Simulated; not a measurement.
A run of the program is set up as follows.

File input.yaml:

```yaml
crystal:
  lattice:
    - [0.0, 2.967667, 2.967667]
    - [2.967667, 0.0, 2.967667]
    - [2.967667, 2.967667, 0.0]
  atoms:
    - { symbol: Te, position: [0.5, 0.5, 0.5] }
    - { symbol: As, position: [0.0, 0.0, 0.0] }
hamiltonian:
  xc: r2scan
  pseudopotentials: { kind: paw }
kpoints:
  mp_grid: { grid: [8, 8, 8] }
scf:
  occupations: { method: fermi_dirac, width: 0.05 }
output:
  forces: true
  stress: true
  eigenvalues: true
relax:
  f_tol: 0.01
  max_steps: 40
  cell: { stress_tol: 0.05, p_target: 10.0 }
```

Potentials or basis: built-in PAW.

Run with:

```sh
$ dft run input.yaml --threads 2 --pin off --max-ram 5632MiB --backend cpu --events-out ev --progress --plain --runs-dir out
```

Task: Predict the relaxed cell.

Result: a = 4.018 Å, b = 4.018 Å, c = 4.018 Å, α = 60.00°, β = 60.00°, γ = 60.00°.

Task: Predict the band gap on the k mesh.

Result: None (metal or under the smearing width).

Task: Predict the relaxed volume.

Result: 22.93 Å³/atom.

The path:
```tsv
step	energy change (eV)	largest force (eV/Å)	volume (Å³)
1	0.0000	0.0000	52.27
2	0.2143	0.0000	44.99
3	0.1424	0.0000	46.06
4	0.1542	0.0000	45.87
5	0.1548	0.0000	45.87
```

Caveat: the plane-wave basis is chosen anew once the cell has moved, so the energies of steps on either side of that aren't comparable; the PAW data sets come from PBE, with cores solved anew for the run's functional, which leaves a small shift of forces and pressure. Spin-orbit coupling is left out, which matters for the levels of Te.

Timing: the r2SCAN cell relaxation behind this (2 atoms in its input) needed 10 s on 2 threads of AMD EPYC 7R43 (Zen 3), with a peak memory of 0.55 GiB. The host was shared with other jobs. The program was a development build.
